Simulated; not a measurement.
# Ta4O: how settings move the results, part 2 of 2

The task, for Ta4O: see how the SCF method moves the results.

DFT PBE, scalar-relativistic, plane waves, PAW.

## (5) SCF method: direct-min

Contents of input.yaml:

```yaml
crystal:
  lattice:
    - [3.257497, 0.0, 0.0]
    - [0.0, 3.257497, 0.0]
    - [0.0, 0.0, 7.409341]
  atoms:
    - { symbol: Ta, position: [0.0, 0.0, 0.5] }
    - { symbol: Ta, position: [0.5, 0.5, 0.783158] }
    - { symbol: Ta, position: [0.5, 0.5, 0.216842] }
    - { symbol: Ta, position: [0.0, 0.0, 0.0] }
    - { symbol: O, position: [0.5, 0.5, 0.5] }
basis:
  ecutwfc: 420
kpoints:
  mp_grid: { grid: [12, 12, 6] }
hamiltonian:
  xc: pbe
scf:
  occupations: { method: gaussian, width: 0.1 }
  algorithm: direct_min
output:
  forces: true
  stress: true
  eigenvalues: true
```

The run is started by

```sh
$ dft run input.yaml --threads 1 --pin off --max-ram 2560MiB --backend cpu --events-out ev --progress --plain --runs-dir out
```

The log of the run:

```text
Warning: RAYON_NUM_THREADS=1 ignored (pool sized by the plan → 1); use --threads N
Engine: dft, x86_64-unknown-linux-gnu
Pseudopotentials: kind: paw
Pseudopotential: Ta, paw, valence charge 13, recommended cutoff 420 eV (normal), Ta.paw
Pseudopotential: O, paw, valence charge 6, recommended cutoff 420 eV (normal), O.paw
Functional definition: PBE
  parameter kappa = 0.804
  parameter beta = 0.06672455060314922
  exchange = pbe_x(kappa = kappa, mu = beta*pi^2/3)
  correlation = pbe_c(beta = beta)
Crystal: 5 atoms, lattice volume = 78.623 Å³
Basis set: ecut = 420 eV, 1569 PW (Γ), exchange–correlation on 48×48×100 points (8 copies of the dense FFT grid, shifted against one another)
Bands: 35, of which v1, the nominal top of the filled ones, is band 29 counted from 1 (28 counted from 0)
Symmetry: 16 space group operations
Space group: P4/mmm (ITA 123), of the structure as read, at distance tolerance 4.3e-5 Å
k-points: 112 of 864
Non-local potential: Ta, projectors of the file, l = 0: 3, l = 1: 2, l = 2: 2, l = 3: 1
Non-local potential: O, projectors of the file, l = 0: 2, l = 1: 2, l = 2: 1
PAW form: soft (Blöchl's): semilocal exchange-correlation on the pseudo side does not see the compensation charge
PAW one-centre angular grid: Ta, 590 points (default); XC on 64 Gauss nodes
PAW one-centre angular grid: O, 110 points (default); XC on 64 Gauss nodes
Initial density: superposition of atomic densities (neutral atoms: chi_scale 0, normalization atom), corrected by the library's trained network
Initial wavefunctions: pseudopotential atomic-orbital guess
Functional: x = pbe(κ = 0.804, μ = 0.2195149727645171), c = pbe(β = 0.06672455060314922)
SCF iter   1: F=—  HF=-40296.867026 eV  |F-HF|=—  |Δ(HF+E_count)|=         —  Δρ=9.53e-3  dr2=3.76e-1  ethr=1.77e-3  ⟨swp⟩=5.2  Hψ=15690  notcnv=0
preconditioner: auto → Kerker (q_TF=auto, 2.593 Å⁻¹)  [metal: Δε(μ)=0.006 eV  Ē_g=5.467 eV  σ=0.100 eV  W_gap=0.03  n_scr=26 (ndim 8)  ℏωp=20.5 eV  f_vac=0.000  D(μ)=2.09/eV (n_scr^D=16)]
SCF iter   2: F=—  HF=-40296.889922 eV  |F-HF|=—  |Δ(HF+E_count)|=   2.29e-2  Δρ=1.42e-2  dr2=5.21e-1  ethr=6.49e-4  ⟨swp⟩=4.9  Hψ=10868  notcnv=0  defer=20
iter 3 solved again at ethr=1.03e-6 eV; its pass at ethr=6.49e-4 eV (dr2=5.98e-4 eV) is discarded
SCF iter   3: F=—  HF=-40296.830537 eV  |F-HF|=—  |Δ(HF+E_count)|=   5.94e-2  Δρ=8.63e-4  dr2=1.17e-3  ethr=1.03e-6  ⟨swp⟩=4.6  Hψ=17477  notcnv=0  defer=6
eigensolver tolerance schedule calibrated: the retry pair's looser diagonalisation under-reported the residual by θ = 0.49 (0.17/decade); ethr = c·dr2/N_el runs at the constant in force after the calibration composes with the one it found (an armed cap, an earlier calibration), c = 3.3e-2
SCF iter   4: F=—  HF=-40296.830222 eV  |F-HF|=—  |Δ(HF+E_count)|=   3.14e-4  Δρ=1.04e-4  dr2=1.74e-5  ethr=6.63e-7  ⟨swp⟩=3.4  Hψ=8372  notcnv=0
SCF iter   5: F=—  HF=-40296.830218 eV  |F-HF|=—  |Δ(HF+E_count)|=   4.58e-6  Δρ=7.02e-6  dr2=6.88e-8  ethr=9.91e-9  ⟨swp⟩=3.8  Hψ=8700  notcnv=0
SCF iter   6: F=-40296.830218 eV  HF=-40296.830218 eV  |F-HF|=1.16e-8  |Δ(HF+E_count)|=   1.54e-8  Δρ=2.83e-6  dr2=1.27e-8  ethr=3.91e-11  ⟨swp⟩=5.3  Hψ=11967  notcnv=0
SCF 1 converged in 6 iterations: F = -40296.830218 eV  dr2 = 1.27e-8
  Residual-converged pass: ⟨swp⟩=2.8  Hψ=7375  notcnv=0  max |occ|·‖R‖ = 6.7e-6 eV (tolerance 6.7e-6 eV)  dr2=1.27e-8  dr2_onsite=2.69e-10  max |Δocc| = 4.0e-9
SCF converged after 6 iterations
Stability not checked: this state was not tested for a lower state beside it, because a direct minimisation reached the state, and no test of it is asked (direct_minimisation; see scf.lower_state_search)
Free energy (F): -40296.830218 eV
Harris-Foulkes:  -40296.830218 eV  (|F-HF|=1.16e-8)
Internal energy: -40296.821251 eV  (E = F + TS)
E sigma→0 (E₀):  -40296.825734 eV
Entropy (-TS):   -0.008967 eV (-1.793 meV/atom)
Fermi energy:    18.764109 eV
--- Per-component energies (eV) ---
  E_band       = -414.612748
  E_kinetic    = 1640.445820
  E_local      = -2520.395314  (includes V_loc(G=0)·N_el)
  E_nonlocal   = 106.298707
  E_hartree    = 878.600903
  E_xc         = -947.524267
  E_vxc        = -910.343243  (∫ρ·V_xc dr)
  E_paw        = -33744.718064  (= ΣΔE_a)
  E_vpaw       = -487.822615  (= ΣTr[D̂ρ^β])
  E_aug_tail   = 0.003114  (compensation charges beyond the density's cutoff)
  E_ewald      = -5709.532150
  E_smearing   = -0.008967  (= −TS)
  E_closure    = -0.000000  (closes the sum)
  Σ components = -40296.830218   (vs F -40296.830218, Δ=0.00e0)
--- Forces (eV/Å), atoms counted from 1 ---
  atom   1  Ta    -0.00000000     0.00000000     0.00000000
  atom   2  Ta     0.00000000     0.00000000    -0.05665147
  atom   3  Ta     0.00000000     0.00000000     0.05665147
  atom   4  Ta    -0.00000000     0.00000000     0.00000000
  atom   5  O      0.00000000    -0.00000000     0.00000000
  max |Σ_I F_I| component: 6.94e-18 eV/Å
--- Stress (GPa, compression-positive) ---
       -0.674151       0.000000       0.000000
        0.000000      -0.674151       0.000000
        0.000000       0.000000      -1.150743
  P = ⅓ Tr σ = -0.8330 GPa (-8.330 kbar)
--- Band table (eV; the first three rows and the last of 112) ---
  k-point 0: bands = ["-50.1522", "-48.9897", "-48.9748", "-48.2099", "-16.7318", "-16.7318", "-16.3945", "-15.8204", "-15.6982", "-15.4916", "-15.4916", "-15.3570", "-15.3570", "-14.7918", "-14.5130", "-14.5130", "-3.3901", "10.5197", "11.3550", "11.8697", "11.8697", "14.4251", "14.5523", "14.6143", "16.1762", "17.2213", "18.3264", "18.3264", "18.5665", "19.3067", "19.8059", "19.8059", "20.0798", "20.4216", "20.4483"]
  k-point 1: bands = ["-50.1522", "-48.9898", "-48.9747", "-48.2099", "-16.7317", "-16.7317", "-16.3966", "-15.8157", "-15.6971", "-15.4935", "-15.4935", "-15.3549", "-15.3549", "-14.7962", "-14.5132", "-14.5132", "-3.3858", "10.3206", "11.6225", "11.8708", "11.8708", "14.0617", "14.6121", "14.8721", "15.9130", "17.5171", "18.3094", "18.3094", "18.6844", "19.3517", "19.6652", "19.6652", "20.2202", "20.2892", "20.7142"]
  k-point 2: bands = ["-50.1522", "-48.9900", "-48.9745", "-48.2099", "-16.7315", "-16.7315", "-16.4007", "-15.8066", "-15.6946", "-15.4973", "-15.4973", "-15.3510", "-15.3510", "-14.8052", "-14.5135", "-14.5135", "-3.3771", "10.0562", "11.8727", "11.8727", "12.1189", "13.4954", "14.7883", "15.1592", "15.4811", "17.9909", "18.2740", "18.2740", "18.8675", "19.4796", "19.5087", "19.5087", "20.0245", "20.6021", "20.7675"]
  k-point 111: bands = ["-50.1321", "-48.9620", "-48.9566", "-48.2012", "-16.9662", "-16.9662", "-16.2848", "-15.8188", "-15.8188", "-15.7187", "-15.6400", "-15.5500", "-15.5500", "-14.8867", "-14.6182", "-14.6182", "-3.1456", "10.6870", "10.9298", "10.9298", "15.0666", "15.4879", "15.5289", "15.5289", "16.0373", "17.0744", "17.0744", "18.7868", "18.7868", "20.4400", "20.6775", "20.6775", "21.6949", "21.9743", "23.1907"]
```

It took 2.2 min on 1 thread of AMD EPYC 7R43 (Zen 3), shared host; peak memory 0.95 GiB.

Read-out: -8059.3651 eV/atom at zero smearing, pressure -0.83 GPa, largest force 0.057 eV/Å and no gap on the mesh.

## (6) SCF method set to davidson

Changes to input.yaml since step 5:

```diff
@@ -19,3 +19,3 @@
   occupations: { method: gaussian, width: 0.1 }
-  algorithm: direct_min
+  eigensolver: { kind: davidson }
 output:
```

The run is started by

```sh
$ dft run input.yaml --threads 1 --pin off --max-ram 2560MiB --backend cpu --events-out ev --progress --plain --runs-dir out
```

The log of the run:

```text
Warning: RAYON_NUM_THREADS=1 ignored (pool sized by the plan → 1); use --threads N
[... 9 set-up lines as earlier in the session ...]
Crystal: 5 atoms, lattice volume = 78.623 Å³
Basis set: ecut = 420 eV, 1569 PW (Γ), exchange–correlation on 48×48×100 points (8 copies of the dense FFT grid, shifted against one another)
Bands: 35, of which v1, the nominal top of the filled ones, is band 29 counted from 1 (28 counted from 0)
[... 2 set-up lines as earlier in the session ...]
k-points: 112 of 864
[... 8 set-up lines as earlier in the session ...]
SCF iter   1: F=—  HF=-40296.867220 eV  |F-HF|=—  |Δ(HF+E_count)|=         —  Δρ=9.53e-3  dr2=3.76e-1  ethr=1.77e-3  ⟨swp⟩=5.2  Hψ=15690  notcnv=0
preconditioner: auto → Kerker (q_TF=auto, 2.593 Å⁻¹)  [metal: Δε(μ)=0.006 eV  Ē_g=5.467 eV  σ=0.100 eV  W_gap=0.03  n_scr=26 (ndim 8)  ℏωp=20.5 eV  f_vac=0.000  D(μ)=2.09/eV (n_scr^D=16)]
SCF iter   2: F=—  HF=-40296.838549 eV  |F-HF|=—  |Δ(HF+E_count)|=   2.87e-2  Δρ=4.50e-3  dr2=7.56e-2  ethr=6.49e-4  ⟨swp⟩=2.4  Hψ=7406  notcnv=0  defer=3
iter 3 solved again at ethr=1.08e-5 eV; its pass at ethr=1.30e-4 eV (dr2=6.29e-3 eV) is discarded
SCF iter   3: F=—  HF=-40296.831999 eV  |F-HF|=—  |Δ(HF+E_count)|=   6.55e-3  Δρ=2.02e-3  dr2=6.17e-3  ethr=1.08e-5  ⟨swp⟩=3.6  Hψ=16170  notcnv=0  defer=4
SCF iter   4: F=—  HF=-40296.830589 eV  |F-HF|=—  |Δ(HF+E_count)|=   1.41e-3  Δρ=6.32e-4  dr2=1.95e-3  ethr=1.06e-5  ⟨swp⟩=3.1  Hψ=8277  notcnv=0  defer=1
SCF iter   5: F=—  HF=-40296.830420 eV  |F-HF|=—  |Δ(HF+E_count)|=   1.69e-4  Δρ=2.77e-4  dr2=1.39e-4  ethr=3.37e-6  ⟨swp⟩=2.6  Hψ=7296  notcnv=0  defer=1
SCF iter   6: F=—  HF=-40296.830423 eV  |F-HF|=—  |Δ(HF+E_count)|=   3.41e-6  Δρ=1.30e-4  dr2=2.91e-5  ethr=2.39e-7  ⟨swp⟩=4.1  Hψ=9027  notcnv=0  defer=1
SCF iter   7: F=—  HF=-40296.830218 eV  |F-HF|=—  |Δ(HF+E_count)|=   2.05e-4  Δρ=5.46e-5  dr2=6.53e-6  ethr=5.01e-8  ⟨swp⟩=3.1  Hψ=7914  notcnv=0
SCF iter   8: F=—  HF=-40296.830218 eV  |F-HF|=—  |Δ(HF+E_count)|=   3.29e-7  Δρ=1.06e-5  dr2=2.00e-7  ethr=1.13e-8  ⟨swp⟩=3.8  Hψ=8141  notcnv=0
SCF iter   9: F=—  HF=-40296.830218 eV  |F-HF|=—  |Δ(HF+E_count)|=   1.28e-8  Δρ=5.45e-6  dr2=1.03e-7  ethr=3.45e-10  ⟨swp⟩=4.2  Hψ=8993  notcnv=0
SCF iter  10: F=-40296.830218 eV  HF=-40296.830218 eV  |F-HF|=2.11e-8  |Δ(HF+E_count)|=   8.22e-9  Δρ=2.43e-6  dr2=2.21e-8  ethr=1.78e-10  ⟨swp⟩=2.0  Hψ=7205  notcnv=0
the search or the solves at the SCF's close seem to have found levels that the self-consistency loop had missed (the run counts 2). By its estimate they hold under 1e-12 electrons; where the run keeps them, the occupations were computed again with them
SCF 1 converged in 10 iterations: F = -40296.830218 eV  dr2 = 2.21e-8
  Residual-converged pass: ⟨swp⟩=3.5  Hψ=8125  notcnv=0  max |occ|·‖R‖ = 6.6e-6 eV (tolerance 6.7e-6 eV)  dr2=1.59e-8  dr2_onsite=1.07e-10  max |Δocc| = 1.1e-8
SCF converged after 10 iterations
Free energy (F): -40296.830218 eV
Harris-Foulkes:  -40296.830218 eV  (|F-HF|=2.11e-8)
Internal energy: -40296.821251 eV  (E = F + TS)
E sigma→0 (E₀):  -40296.825734 eV
Entropy (-TS):   -0.008967 eV (-1.793 meV/atom)
Fermi energy:    18.764113 eV
--- Per-component energies (eV) ---
  E_band       = -414.612136
  E_kinetic    = 1640.445311
  E_local      = -2520.393685  (includes V_loc(G=0)·N_el)
  E_nonlocal   = 106.298528
  E_hartree    = 878.599778
  E_xc         = -947.524210
  E_vxc        = -910.343175  (∫ρ·V_xc dr)
  E_paw        = -33744.717937  (= ΣΔE_a)
  E_vpaw       = -487.822497  (= ΣTr[D̂ρ^β])
  E_aug_tail   = 0.003114  (compensation charges beyond the density's cutoff)
  E_ewald      = -5709.532150
  E_smearing   = -0.008967  (= −TS)
  E_closure    = 0.000000  (closes the sum)
  Σ components = -40296.830218   (vs F -40296.830218, Δ=0.00e0)
--- Forces (eV/Å), atoms counted from 1 ---
  atom   1  Ta    -0.00000000     0.00000000     0.00000000
  atom   2  Ta     0.00000000     0.00000000    -0.05658437
  atom   3  Ta     0.00000000     0.00000000     0.05658437
  atom   4  Ta    -0.00000000     0.00000000     0.00000000
  atom   5  O      0.00000000     0.00000000     0.00000000
  max |Σ_I F_I| component: 1.83e-29 eV/Å
--- Stress (GPa, compression-positive) ---
       -0.674087       0.000000       0.000000
        0.000000      -0.674087       0.000000
        0.000000       0.000000      -1.150914
  P = ⅓ Tr σ = -0.8330 GPa (-8.330 kbar)
--- Band table (eV; the first three rows and the last of 112) ---
  k-point 0: bands = ["-50.1521", "-48.9898", "-48.9749", "-48.2098", "-16.7317", "-16.7317", "-16.3945", "-15.8204", "-15.6983", "-15.4916", "-15.4916", "-15.3570", "-15.3570", "-14.7917", "-14.5130", "-14.5130", "-3.3900", "10.5198", "11.3550", "11.8698", "11.8698", "14.4251", "14.5523", "14.6143", "16.1762", "17.2213", "18.3264", "18.3264", "18.5666", "19.3067", "19.8059", "19.8059", "20.0798", "20.4216", "20.4483"]
  k-point 1: bands = ["-50.1521", "-48.9899", "-48.9748", "-48.2098", "-16.7317", "-16.7317", "-16.3966", "-15.8157", "-15.6972", "-15.4935", "-15.4935", "-15.3550", "-15.3550", "-14.7962", "-14.5131", "-14.5131", "-3.3857", "10.3207", "11.6225", "11.8708", "11.8708", "14.0617", "14.6121", "14.8721", "15.9130", "17.5171", "18.3094", "18.3094", "18.6845", "19.3518", "19.6652", "19.6652", "20.2202", "20.2892", "20.7142"]
  k-point 2: bands = ["-50.1521", "-48.9901", "-48.9746", "-48.2098", "-16.7315", "-16.7315", "-16.4007", "-15.8066", "-15.6947", "-15.4973", "-15.4973", "-15.3511", "-15.3511", "-14.8051", "-14.5135", "-14.5135", "-3.3771", "10.0563", "11.8728", "11.8728", "12.1189", "13.4954", "14.7883", "15.1592", "15.4811", "17.9909", "18.2741", "18.2741", "18.8675", "19.4796", "19.5087", "19.5087", "20.0245", "20.6021", "20.7675"]
  k-point 111: bands = ["-50.1320", "-48.9621", "-48.9566", "-48.2011", "-16.9661", "-16.9661", "-16.2848", "-15.8189", "-15.8189", "-15.7187", "-15.6400", "-15.5500", "-15.5500", "-14.8867", "-14.6182", "-14.6182", "-3.1455", "10.6871", "10.9299", "10.9299", "15.0666", "15.4879", "15.5289", "15.5289", "16.0373", "17.0744", "17.0744", "18.7868", "18.7868", "20.4401", "20.6775", "20.6775", "21.6949", "21.9743", "23.1907"]
```

It took 46 s on 1 thread of AMD EPYC 7R43 (Zen 3), shared host; peak memory 0.48 GiB.

Read-out: -8059.3651 eV/atom at zero smearing, pressure -0.83 GPa, largest force 0.057 eV/Å and no gap on the mesh.

## (7) Summary: the SCF method

Broyden and MSR1 are mixers and start from plain atomic densities here; direct minimisation and the Davidson eigensolver start from the program's default start, so the two pairs are not like for like.

```csv
SCF method,converged,SCF cycles,energy above the lowest (meV/atom),CPU time
broyden,yes,11,0.00,22 s
msr1,yes,9,0.00,21 s
direct-min,yes,6,0.00,2.1 min
davidson,yes,10,0.00,45 s
```

CPU times come from a shared host, so they are rough.

Residual dr2 (eV) at cycles 1, 3, 5 and 9:

```csv
SCF method,1,3,5,9
broyden,2.1e+01,3.4e-01,5.4e-03,1.7e-06
msr1,2.1e+01,3.3e-01,6.2e-03,7.7e-08
direct-min,3.8e-01,1.2e-03,6.9e-08,done
davidson,3.8e-01,6.2e-03,1.4e-04,1.0e-07
```

## (8) What came out

What follows sums up all 2 parts.

```
                 quantity              value
fewest cycles, SCF method  6 with direct-min
```

In words: For the SCF method, the fewest cycles, 6, come with direct-min; the most, 11, with broyden. Cycles differ in cost: the least time, 21 s, goes to msr1, and the two pairs had different starts. All converged runs end on the same energy: here the setting changes the path, not the answer. The runs treat Ta without spin-orbit coupling.
